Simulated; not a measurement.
# CH₄B₂S: single points with varied inputs

Aim: run CH₄B₂S under a spread of inputs, and see what each costs and gives.

The runs use an electronic-structure code, Gaussian basis; the settings change from run to run.

1 further run of the same task is left out (it didn't finish).

### 1 The geometry

The structure was relaxed beforehand with PBE0-D4 in a triple-zeta def2 set.

SMILES `B1BSC1`, 8 atoms, charge 0, spin multiplicity 1.

Atoms are counted from 1 here; the program's logs count them from 0.

Bond lengths: B1–B2 1.631 Å, B1–C4 1.570 Å, B1–H5 1.197 Å, B2–S3 1.816 Å, B2–H6 1.185 Å, S3–C4 1.851 Å, C4–H7 1.089 Å, C4–H8 1.084 Å. Angles: B2–B1–C4 102.6°, B2–B1–H5 126.4°, C4–B1–H5 121.6°, B1–B2–S3 75.5°, B1–B2–H6 155.6°, S3–B2–H6 126.5°, B2–S3–C4 85.9°, B1–C4–S3 75.9°, B1–C4–H7 119.9°, B1–C4–H8 120.6°, S3–C4–H7 113.6°, S3–C4–H8 107.5°, H7–C4–H8 112.5°.

### 2 r2SCAN0/def2-SVPD

Set apart from the defaults: multiplicity 3.

in.yaml

```yaml
crystal:
  periodic: [false, false, false]
  atoms:
    - {symbol: B, position_ang: [-0.570566, 0.475720, -0.343029]}
    - {symbol: B, position_ang: [0.285765, 1.055996, 0.917901]}
    - {symbol: S, position_ang: [1.375406, -0.184883, 0.161459]}
    - {symbol: C, position_ang: [-0.182257, -1.045431, -0.349473]}
    - {symbol: H, position_ang: [-0.830694, 1.061059, -1.354022]}
    - {symbol: H, position_ang: [0.590354, 1.853792, 1.738828]}
    - {symbol: H, position_ang: [-0.095774, -1.579410, -1.294349]}
    - {symbol: H, position_ang: [-0.480034, -1.693943, 0.466886]}
basis:
  gaussian: {orbitals: def2-SVPD}
magnetization: {spin_polarized: true, initial_magnetization: 2}
hamiltonian: {xc: {name: r2SCAN0}}
output: {forces: true}
```

Launch:

```sh
> dft run in.yaml --threads 2 --pin off --events-out ev --progress --plain --max-ram 4352MiB
```

The log of the run, cut to the lines that bear on the results:

```text
Functional definition: r2SCAN0
  name "r2SCAN0"
  cite "Bursch, Neugebauer, Ehlert & Grimme, J. Chem. Phys. 156, 134105 (2022) doi:10.1063/5.0086040"
  cite "Furness, Kaplan, Ning, Perdew & Sun, J. Phys. Chem. Lett. 11, 8208 (2020) doi:10.1021/acs.jpclett.0c02405"
  cite "Furness, Kaplan, Ning, Perdew & Sun, J. Phys. Chem. Lett. 11, 9248 (2020) doi:10.1021/acs.jpclett.0c03077"
  parent r2scan
[...]
1018 factors; their error is unknown
[...]
mean field -13278.41579054 eV, -487.9727798690 hartree, gradient 5.1e-5 eV, S^2 2.015016; 2 other end points of the search recorded, 0 dependent functions left out
[...]
reference -13278.41581540 eV, -487.9727807826 hartree; 19, 17 occupied and 100, 102 virtual orbitals, 1018 factors
Total energy: -13278.41581540 eV, -487.9727807826 hartree
Atom 0 at    -0.570566     0.475720    -0.343029 Å, force     0.147223    -1.653446    -2.100962 eV/Å
Atom 1 at     0.285765     1.055996     0.917901 Å, force     1.178007     1.602333     2.288072 eV/Å
Atom 2 at     1.375406    -0.184883     0.161459 Å, force     0.267624    -0.927782    -0.285913 eV/Å
Atom 3 at    -0.182257    -1.045431    -0.349473 Å, force    -0.097536     0.291324    -0.133066 eV/Å
Atom 4 at    -0.830694     1.061059    -1.354022 Å, force    -0.851816     0.483647     0.261535 eV/Å
Atom 5 at     0.590354     1.853792     1.738828 Å, force    -0.460837     0.342541    -0.063325 eV/Å
Atom 6 at    -0.095774    -1.579410    -1.294349 Å, force     0.120346    -0.019612    -0.129835 eV/Å
Atom 7 at    -0.480034    -1.693943     0.466886 Å, force    -0.303010    -0.119004     0.163493 eV/Å
Dipole moment:    -0.134401    -0.320745    -0.144508 e Å
```

Wall time 9.5 s (2 threads of Arm Neoverse V1, shared host); peak memory 0.32 GiB.

Largest force 3.032 eV/Å, dipole 1.81 D, ⟨S²⟩ 2.015.

### 3 PBE-QIDH/x2c-TZVPPall

Options: density fitting with def2-universal-jkfit, a grid of angular degree 11.

in.yaml: that of step 2 with these lines changed.

```diff
@@ -12,5 +12,3 @@
 basis:
-  gaussian: {orbitals: def2-SVPD}
-magnetization: {spin_polarized: true, initial_magnetization: 2}
-hamiltonian: {xc: {name: r2SCAN0}}
-output: {forces: true}
+  gaussian: {orbitals: x2c-TZVPPall, fitting: {mean_field: def2-universal-jkfit}, final_grid: {core_spheres: 5, valence_spheres: 4, degree: 11}}
+hamiltonian: {xc: {name: PBE-QIDH}}
```

The command is unchanged.

The log of the run, cut to the lines that bear on the results:

```text
Functional definition: PBE-QIDH
  name "PBE-QIDH"
  cite "Brémond, Sancho-García, Pérez-Jiménez & Adamo, J. Chem. Phys. 141, 031101 (2014) doi:10.1063/1.4890314"
  cite "Perdew, Burke & Ernzerhof, Phys. Rev. Lett. 77, 3865 (1996) doi:10.1103/PhysRevLett.77.3865"
[...]
425 factors; integrals over basis functions are off by at most 1.3e0 eV
[...]
mean field -13305.41113658 eV, -488.9648405376 hartree, gradient 5.2e-6 eV, S^2 0.000000; 0 other end points of the search recorded, 0 dependent functions left out
8 core orbitals not correlated: weight in the atoms' cores, before any rotation towards them, 1.000 or more for the frozen orbitals, at most 0.000 for the correlated occupied ones
reference -13305.41114478 eV, -488.9648408391 hartree; 10, 10 occupied and 173, 173 virtual orbitals, 425 factors
second order -16.85939966 eV of doubles, -0.00000000 eV of singles
Total energy: -13311.03094467 eV, -489.1713646757 hartree
Relativity: scalar
```

Wall time 2.1 s (2 threads of Arm Neoverse V1, shared host).

### 4 wB97/def2-TZVPD

This run has relativity set to scalar.

in.yaml: that of step 3 with these lines changed.

```diff
@@ -12,3 +12,4 @@
 basis:
-  gaussian: {orbitals: x2c-TZVPPall, fitting: {mean_field: def2-universal-jkfit}, final_grid: {core_spheres: 5, valence_spheres: 4, degree: 11}}
-hamiltonian: {xc: {name: PBE-QIDH}}
+  gaussian: {orbitals: def2-TZVPD}
+hamiltonian: {xc: {name: wB97}, pseudopotentials: {relativity: scalar}}
+output: {forces: true}
```

Same command.

The log of the run, cut to the lines that bear on the results:

```text
Functional definition: wB97
  name "wB97"
  cite "Chai & Head-Gordon, J. Chem. Phys. 128, 084106 (2008) doi:10.1063/1.2834918"
  cite "Becke, J. Chem. Phys. 107, 8554 (1997) doi:10.1063/1.475007"
[...]
  # The coefficients of nought are those of the uniform gas.
[...]
      + integral(e_c_pw_opposite_spin*poly(b97_u_opposite, 1, cos1, cos2, cos3, cos4))
1001 factors; their error is unknown
502 factors; integrals over basis functions are off by at most 3.7e-5 eV
[...]
mean field -13316.93554868 eV, -489.3883548709 hartree, gradient 5.4e-5 eV, S^2 0.000000; 0 other end points of the search recorded, 0 dependent functions left out
[...]
reference -13316.93553291 eV, -489.3883542915 hartree; 18, 18 occupied and 175, 175 virtual orbitals, 1001 factors
Total energy: -13316.93553291 eV, -489.3883542915 hartree
Relativity: scalar
Atom 0 at    -0.570566     0.475720    -0.343029 Å, force    -0.006430    -0.010329    -0.125664 eV/Å
Atom 1 at     0.285765     1.055996     0.917901 Å, force     0.142807    -0.069249     0.028416 eV/Å
Atom 2 at     1.375406    -0.184883     0.161459 Å, force    -0.309898     0.018175    -0.057057 eV/Å
Atom 3 at    -0.182257    -1.045431    -0.349473 Å, force     0.196475     0.022757     0.128599 eV/Å
Atom 4 at    -0.830694     1.061059    -1.354022 Å, force    -0.000546     0.016002    -0.009971 eV/Å
Atom 5 at     0.590354     1.853792     1.738828 Å, force    -0.004977     0.027451     0.043886 eV/Å
Atom 6 at    -0.095774    -1.579410    -1.294349 Å, force    -0.007189     0.016583    -0.012620 eV/Å
Atom 7 at    -0.480034    -1.693943     0.466886 Å, force    -0.010243    -0.021390     0.004409 eV/Å
Dipole moment:    -0.019235    -0.195625     0.064201 e Å
```

Run time: 10 s. Hardware: 2 threads of Arm Neoverse V1, shared host; peak memory 0.37 GiB.

Largest force 0.316 eV/Å, dipole 0.99 D.

### 5 PBE0-DH/aug-cc-pVTZ

Set apart from the defaults: unrestricted orbitals, relativity set to none.

in.yaml: that of step 4 with these lines changed.

```diff
@@ -12,4 +12,5 @@
 basis:
-  gaussian: {orbitals: def2-TZVPD}
-hamiltonian: {xc: {name: wB97}, pseudopotentials: {relativity: scalar}}
+  gaussian: {orbitals: aug-cc-pVTZ}
+magnetization: {spin_polarized: true, initial_magnetization: 0}
+hamiltonian: {xc: {name: PBE0-DH}, pseudopotentials: {relativity: none}}
 output: {forces: true}
```

The command is unchanged.

The log of the run, cut to the lines that bear on the results:

```text
Functional definition: PBE0-DH
  name "PBE0-DH"
  cite "Brémond & Adamo, J. Chem. Phys. 135, 024106 (2011) doi:10.1063/1.3604569"
  cite "Perdew, Burke & Ernzerhof, Phys. Rev. Lett. 77, 3865 (1996) doi:10.1103/PhysRevLett.77.3865"
[...]
1583 factors; integrals over basis functions are off by at most 8.0e-4 eV
[...]
mean field -13280.95424696 eV, -488.0660664218 hartree, gradient 8.4e-6 eV, S^2 0.000000; 0 other end points of the search recorded, 0 dependent functions left out
8 core orbitals not correlated: weight in the atoms' cores, before any rotation towards them, 1.000 or more for the frozen orbitals, at most 0.000 for the correlated occupied ones
reference -13280.95427558 eV, -488.0660674734 hartree; 10, 10 occupied and 262, 262 virtual orbitals, 1583 factors
second order -18.80537118 eV of doubles, -0.00000000 eV of singles
[...]
Total energy: -13283.30494698 eV, -488.1524530539 hartree
Atom 0 at    -0.570566     0.475720    -0.343029 Å, force    -0.057242    -0.002313    -0.109764 eV/Å
Atom 1 at     0.285765     1.055996     0.917901 Å, force    -0.000836     0.057506     0.072293 eV/Å
Atom 2 at     1.375406    -0.184883     0.161459 Å, force     0.064457    -0.036983    -0.016421 eV/Å
Atom 3 at    -0.182257    -1.045431    -0.349473 Å, force    -0.072373    -0.075934     0.013755 eV/Å
Atom 4 at    -0.830694     1.061059    -1.354022 Å, force     0.035244    -0.051948     0.088033 eV/Å
Atom 5 at     0.590354     1.853792     1.738828 Å, force    -0.026179    -0.071140    -0.070395 eV/Å
Atom 6 at    -0.095774    -1.579410    -1.294349 Å, force     0.003152     0.086771     0.129189 eV/Å
Atom 7 at    -0.480034    -1.693943     0.466886 Å, force     0.053775     0.094040    -0.106690 eV/Å
Dipole moment:    -0.009534    -0.206455     0.058514 e Å
```

Run time: 56 s. Hardware: 2 threads of Arm Neoverse V1, shared host; peak memory 1.5 GiB.

Largest force 0.156 eV/Å, dipole 1.03 D, ⟨S²⟩ 0.000.

### 6 revPBE/def2-mTZVPP

in.yaml: that of step 5 with these lines changed.

```diff
@@ -12,5 +12,4 @@
 basis:
-  gaussian: {orbitals: aug-cc-pVTZ}
-magnetization: {spin_polarized: true, initial_magnetization: 0}
-hamiltonian: {xc: {name: PBE0-DH}, pseudopotentials: {relativity: none}}
+  gaussian: {orbitals: def2-mTZVPP}
+hamiltonian: {xc: {name: revPBE}}
 output: {forces: true}
```

Same command.

The log of the run, cut to the lines that bear on the results:

```text
Functional definition: revPBE
  name "revPBE"
  cite "Zhang & Yang, Phys. Rev. Lett. 80, 890 (1998) doi:10.1103/PhysRevLett.80.890"
  cite "Perdew, Burke & Ernzerhof, Phys. Rev. Lett. 77, 3865 (1996) doi:10.1103/PhysRevLett.77.3865"
[...]
1012 factors; their error is unknown
[...]
mean field -13287.62844206 eV, -488.3113385678 hartree, gradient 5.4e-5 eV, S^2 0.000000; 0 other end points of the search recorded, 0 dependent functions left out
[...]
reference -13287.62849443 eV, -488.3113404923 hartree; 18, 18 occupied and 86, 86 virtual orbitals, 1012 factors
Total energy: -13287.62849443 eV, -488.3113404923 hartree
Atom 0 at    -0.570566     0.475720    -0.343029 Å, force    -0.307600     0.280836     0.022924 eV/Å
Atom 1 at     0.285765     1.055996     0.917901 Å, force    -0.286185     0.281654     0.201453 eV/Å
Atom 2 at     1.375406    -0.184883     0.161459 Å, force     1.028654    -0.093719     0.034023 eV/Å
Atom 3 at    -0.182257    -1.045431    -0.349473 Å, force    -0.368016    -0.291224    -0.161690 eV/Å
Atom 4 at    -0.830694     1.061059    -1.354022 Å, force    -0.049944     0.082186    -0.163920 eV/Å
Atom 5 at     0.590354     1.853792     1.738828 Å, force     0.068185     0.125859     0.120805 eV/Å
Atom 6 at    -0.095774    -1.579410    -1.294349 Å, force     0.018997    -0.181679    -0.269198 eV/Å
Atom 7 at    -0.480034    -1.693943     0.466886 Å, force    -0.104092    -0.203913     0.215604 eV/Å
Dipole moment:     0.040013    -0.241172     0.037422 e Å
```

Wall time 1.5 s (2 threads of Arm Neoverse V1, shared host).

Largest force 1.033 eV/Å, dipole 1.19 D.

### 7 wB97X-V/def2-TZVP

Set apart from the defaults: atoms shaken by 0.03 Å.

in.yaml

```yaml
crystal:
  periodic: [false, false, false]
  atoms:
    - {symbol: B, position_ang: [-0.596611, 0.557482, -0.350547]}
    - {symbol: B, position_ang: [0.253655, 1.031490, 0.879328]}
    - {symbol: S, position_ang: [1.372460, -0.202453, 0.166652]}
    - {symbol: C, position_ang: [-0.218447, -1.059060, -0.324127]}
    - {symbol: H, position_ang: [-0.870745, 1.053231, -1.364623]}
    - {symbol: H, position_ang: [0.599621, 1.863073, 1.707291]}
    - {symbol: H, position_ang: [-0.129073, -1.544722, -1.293993]}
    - {symbol: H, position_ang: [-0.482029, -1.759831, 0.456407]}
basis:
  gaussian: {orbitals: def2-TZVP}
hamiltonian: {xc: {name: wB97X-V}}
```

The command is unchanged.

The log of the run, cut to the lines that bear on the results:

```text
Functional definition: wB97X-V
  name "wB97X-V"
  cite "Mardirossian & Head-Gordon, Phys. Chem. Chem. Phys. 16, 9904 (2014) doi:10.1039/C3CP54374A"
  cite "Becke, J. Chem. Phys. 107, 8554 (1997) doi:10.1063/1.475007"
  cite "Vydrov & Van Voorhis, J. Chem. Phys. 133, 244103 (2010) doi:10.1063/1.3521275"
[...]
      + integral(e_c_pw_opposite_spin*poly(b97_u_opposite, cos0, cos1)) + vv10(b, c)
965 factors; their error is unknown
260 factors; integrals over basis functions are off by at most 1.4e-5 eV
[...]
mean field -13288.06584107 eV, -488.3274126847 hartree, gradient 6.3e-5 eV, S^2 0.000000; 0 other end points of the search recorded, 0 dependent functions left out
reference -13288.06583904 eV, -488.3274126102 hartree; 18, 18 occupied and 136, 136 virtual orbitals, 965 factors
Total energy: -13288.06583904 eV, -488.3274126102 hartree
```

Run time: 7 s. Hardware: 2 threads of Arm Neoverse V1, shared host; peak memory 0.38 GiB.

### 8 SVWN5/def2-TZVP

Set apart from the defaults: unrestricted orbitals, atoms shaken by 0.08 Å, a grid of angular degree 11.

in.yaml

```yaml
crystal:
  periodic: [false, false, false]
  atoms:
    - {symbol: B, position_ang: [-0.564920, 0.323379, -0.330278]}
    - {symbol: B, position_ang: [0.314222, 1.010686, 0.891352]}
    - {symbol: S, position_ang: [1.389122, -0.187138, 0.136385]}
    - {symbol: C, position_ang: [-0.153072, -1.081234, -0.370203]}
    - {symbol: H, position_ang: [-0.784508, 1.002457, -1.364723]}
    - {symbol: H, position_ang: [0.807844, 1.785747, 1.733878]}
    - {symbol: H, position_ang: [0.014251, -1.552314, -1.264577]}
    - {symbol: H, position_ang: [-0.519738, -1.632418, 0.591502]}
basis:
  gaussian: {orbitals: def2-TZVP, final_grid: {core_spheres: 5, valence_spheres: 4, degree: 11}}
magnetization: {spin_polarized: true, initial_magnetization: 0}
hamiltonian: {xc: {name: SVWN5}}
```

Launched as before.

The log of the run:

```text
Functional definition: SVWN5
  name "SVWN5"
  cite "Dirac, Proc. Camb. Phil. Soc. 26, 376 (1930) doi:10.1017/S0305004100016108"
  cite "Slater, Phys. Rev. 81, 385 (1951) doi:10.1103/PhysRev.81.385"
  cite "Vosko, Wilk & Nusair, Can. J. Phys. 58, 1200 (1980) doi:10.1139/p80-159"
  exchange = slater_x
  correlation = vwn5_c
955 factors; their error is unknown
mean field evaluation 1: about -13211.6734 eV, gradient 5.5e1 eV
mean field evaluation 2: about -13154.9265 eV, gradient 1.1e2 eV
mean field evaluation 4: about -13226.0677 eV, gradient 1.3e1 eV
mean field evaluation 8: about -13227.2125 eV, gradient 8.1e-2 eV
mean field evaluation 16: about -13227.1860 eV, gradient 4.8e-4 eV
mean field -13227.18596741 eV, -486.0901185935 hartree, gradient 1.4e-5 eV, S^2 0.000000; 0 other end points of the search recorded, 0 dependent functions left out
reference -13227.18600177 eV, -486.0901198563 hartree; 18, 18 occupied and 136, 136 virtual orbitals, 955 factors
Total energy: -13227.18600177 eV, -486.0901198563 hartree
```

Run time: 1.1 s. Hardware: 2 threads of Arm Neoverse V1, shared host.

⟨S²⟩ 0.000.

### 9 B97M-V/def2-TZVPD

Set apart from the defaults: multiplicity 3, atoms shaken by 0.15 Å, a point charge of 1.00 e beside it.

in.yaml

```yaml
crystal:
  periodic: [false, false, false]
  atoms:
    - {symbol: B, position_ang: [-0.562964, 0.662868, -0.137390]}
    - {symbol: B, position_ang: [0.290913, 1.197921, 0.916859]}
    - {symbol: S, position_ang: [1.511892, -0.240660, 0.039142]}
    - {symbol: C, position_ang: [-0.264733, -0.910594, -0.149108]}
    - {symbol: H, position_ang: [-0.938891, 1.037740, -1.181679]}
    - {symbol: H, position_ang: [0.845575, 1.743812, 1.729741]}
    - {symbol: H, position_ang: [-0.063445, -1.498780, -0.977720]}
    - {symbol: H, position_ang: [-0.455335, -1.836725, 0.367483]}
basis:
  gaussian: {orbitals: def2-TZVPD, point_charges: [{charge: 1.00, position_ang: [4.710, 0.966, 0.565]}]}
magnetization: {spin_polarized: true, initial_magnetization: 2}
hamiltonian: {xc: {name: B97M-V}}
```

The command is unchanged.

The log of the run, cut to the lines that bear on the results:

```text
Functional definition: B97M-V
  name "B97M-V"
  cite "Mardirossian & Head-Gordon, J. Chem. Phys. 142, 074111 (2015) doi:10.1063/1.4907719"
  cite "Becke, J. Chem. Phys. 107, 8554 (1997) doi:10.1063/1.475007"
  cite "Vydrov & Van Voorhis, J. Chem. Phys. 133, 244103 (2010) doi:10.1063/1.3521275"
  # Of w^i u^j: cxij and so on, Table III.
[...]
  gx(w, u) = cx00 + cx01*u + cx02*u^2 + (cx10 + cx11*u)*w
  gss(w, u) = css00 + css02*u^2 + css10*w + (css32*w^3 + css42*w^4)*u^2
  gos(w, u) = cos00 + cos01*u + cos03*u^3 + cos10*w + cos32*w^3*u^2
[...]
      + integral(e_c_pw_mod_opposite_spin*gos(b97_w_opposite, b97_u_opposite)) + vv10(b, c)
1001 factors; their error is unknown
[...]
mean field -13284.35649048 eV, -488.1910965650 hartree, gradient 4.6e-5 eV, S^2 2.007309; 6 other end points of the search recorded, 0 dependent functions left out
reference -13284.35659620 eV, -488.1911004500 hartree; 19, 17 occupied and 174, 176 virtual orbitals, 1001 factors
Total energy: -13284.35659620 eV, -488.1911004500 hartree
```

Wall time 1.8 min (2 threads of Arm Neoverse V1, shared host); peak memory 0.74 GiB.

⟨S²⟩ 2.007.

### 10 wB97X-V/pcseg-2

Set apart from the defaults: multiplicity 3, the search for lower states set to light.

in.yaml

```yaml
crystal:
  periodic: [false, false, false]
  atoms:
    - {symbol: B, position_ang: [-0.570566, 0.475720, -0.343029]}
    - {symbol: B, position_ang: [0.285765, 1.055996, 0.917901]}
    - {symbol: S, position_ang: [1.375406, -0.184883, 0.161459]}
    - {symbol: C, position_ang: [-0.182257, -1.045431, -0.349473]}
    - {symbol: H, position_ang: [-0.830694, 1.061059, -1.354022]}
    - {symbol: H, position_ang: [0.590354, 1.853792, 1.738828]}
    - {symbol: H, position_ang: [-0.095774, -1.579410, -1.294349]}
    - {symbol: H, position_ang: [-0.480034, -1.693943, 0.466886]}
basis:
  gaussian: {orbitals: pcseg-2}
magnetization: {spin_polarized: true, initial_magnetization: 2}
hamiltonian: {xc: {name: wB97X-V}}
scf: {lower_state_search: light}
```

The command is unchanged.

The log of the run, cut to the lines that bear on the results:

```text
Functional definition: wB97X-V
  name "wB97X-V"
  cite "Mardirossian & Head-Gordon, Phys. Chem. Chem. Phys. 16, 9904 (2014) doi:10.1039/C3CP54374A"
  cite "Becke, J. Chem. Phys. 107, 8554 (1997) doi:10.1063/1.475007"
  cite "Vydrov & Van Voorhis, J. Chem. Phys. 133, 244103 (2010) doi:10.1063/1.3521275"
[...]
      + integral(e_c_pw_opposite_spin*poly(b97_u_opposite, cos0, cos1)) + vv10(b, c)
979 factors; their error is unknown
247 factors; integrals over basis functions are off by at most 9.2e-6 eV
[...]
mean field -13284.80055508 eV, -488.2074156380 hartree, gradient 1.7e-5 eV, S^2 2.009212; 2 other end points of the search recorded, 0 dependent functions left out
reference -13284.80055449 eV, -488.2074156162 hartree; 19, 17 occupied and 161, 163 virtual orbitals, 979 factors
Total energy: -13284.80055449 eV, -488.2074156162 hartree
```

Wall time 25 s (2 threads of Arm Neoverse V1, shared host); peak memory 0.59 GiB.

⟨S²⟩ 2.009.

### 11 All runs side by side

```
                level  charge  multiplicity              geometry  functions  energy (eV)     time
    r2SCAN0/def2-SVPD       0             3               relaxed        119   -13278.416    9.5 s
PBE-QIDH/x2c-TZVPPall       0             1               relaxed        191   -13311.031    2.1 s
      wB97/def2-TZVPD       0             1               relaxed        193   -13316.936     10 s
  PBE0-DH/aug-cc-pVTZ       0             1               relaxed        280   -13283.305     56 s
   revPBE/def2-mTZVPP       0             1               relaxed        104   -13287.628    1.5 s
    wB97X-V/def2-TZVP       0             1                shaken        154   -13288.066      7 s
      SVWN5/def2-TZVP       0             1                shaken        154   -13227.186    1.1 s
    B97M-V/def2-TZVPD       0             3  shaken, point charge        193   -13284.357  1.8 min
      wB97X-V/pcseg-2       0             3               relaxed        180   -13284.801     25 s
```

### 12 Outcome

| quantity | value |
| --- | --- |
| runs | 9 |
| quickest | SVWN5/def2-TZVP, 1.1 s |
| slowest | B97M-V/def2-TZVPD, 1.8 min |
| spread of total energies, same state and geometry | 33.6 eV |
| dipole, same state and geometry | 0.99 to 1.19 D |

What this shows: Run time spans a factor of 101, from SVWN5/def2-TZVP to B97M-V/def2-TZVPD. The jobs differ in tasks and options as well as level. The totals spread over 34 eV; they can't be compared across methods or bases. Some of these runs are scalar-relativistic and others not, which shifts the totals of all-electron atoms past neon by eV; core potentials, where a basis has them, take the core out of the total altogether. At the PBE0-D4/def2-TZVP geometry and in the same state, runs without warnings or point charges leave forces up to 1.03 eV/Å (revPBE/def2-mTZVPP). At that geometry and state the dipole changes by 20 % between the lowest and highest value.
